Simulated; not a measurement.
Runs of the program on MgCdS2. Symmetry: P4/mmm, No. 123, tetragonal system. The conventional cell has a = 3.808 Å, b = 3.808 Å, c = 5.386 Å, α = 90.00°, β = 90.00°, γ = 90.00°. Around Cd (site symmetry 4/mmm) lie 6 S at 2.69 Å. S (site symmetry 4/mmm) has 4 Cd at 2.69 Å and 2 Mg at 2.69 Å as nearest neighbours. S (site symmetry 4/mmm) is surrounded by 4 Mg at 2.69 Å and 2 Cd at 2.69 Å. Mg (site symmetry 4/mmm) is surrounded by 6 S at 2.69 Å. The cell comes from a database or a generator and needn't be the stable form of this composition.

```csv
task,level,spin,k mesh,cutoff (eV),smearing,points for each segment of the path,atoms under strain,gap on the mesh (eV),pressure (GPa)
Born charges and dielectric tensor,PBEsol,off,6 × 6 × 4,420,fixed,-,-,0.10,-
phonons,PBEsol,off,6 × 6 × 4,420,fixed,-,-,0.10,-
band structure,PBEsol,"SOC, no magnetisation",7 × 7 × 5,420,fermi-dirac 0.05 eV,14,-,-,(a)
elastic constants,PBEsol,off,6 × 6 × 4,420,fixed,-,relaxed,0.10,-3.1
```

Alike in all rows: potentials or basis built-in PAW; cell as given.

Problem. Estimate the missing entries.

Solution. (a) -3.2.


A k mesh can miss the band edges, and rows without SOC leave out spin-orbit coupling on Cd.

Timing: 4 timed runs behind this took 21 s to 1.9 min of wall time each, on 2 threads of Arm Neoverse V1. Among them: PBEsol elastic-constant run (4 atoms), 21 s; PBEsol band structure with spin-orbit coupling (4 atoms), 50 s; PBEsol phonon run, 1.9 min. The times give a sense of scale, and aren't a controlled comparison. The hosts were shared, and the program was a development build.
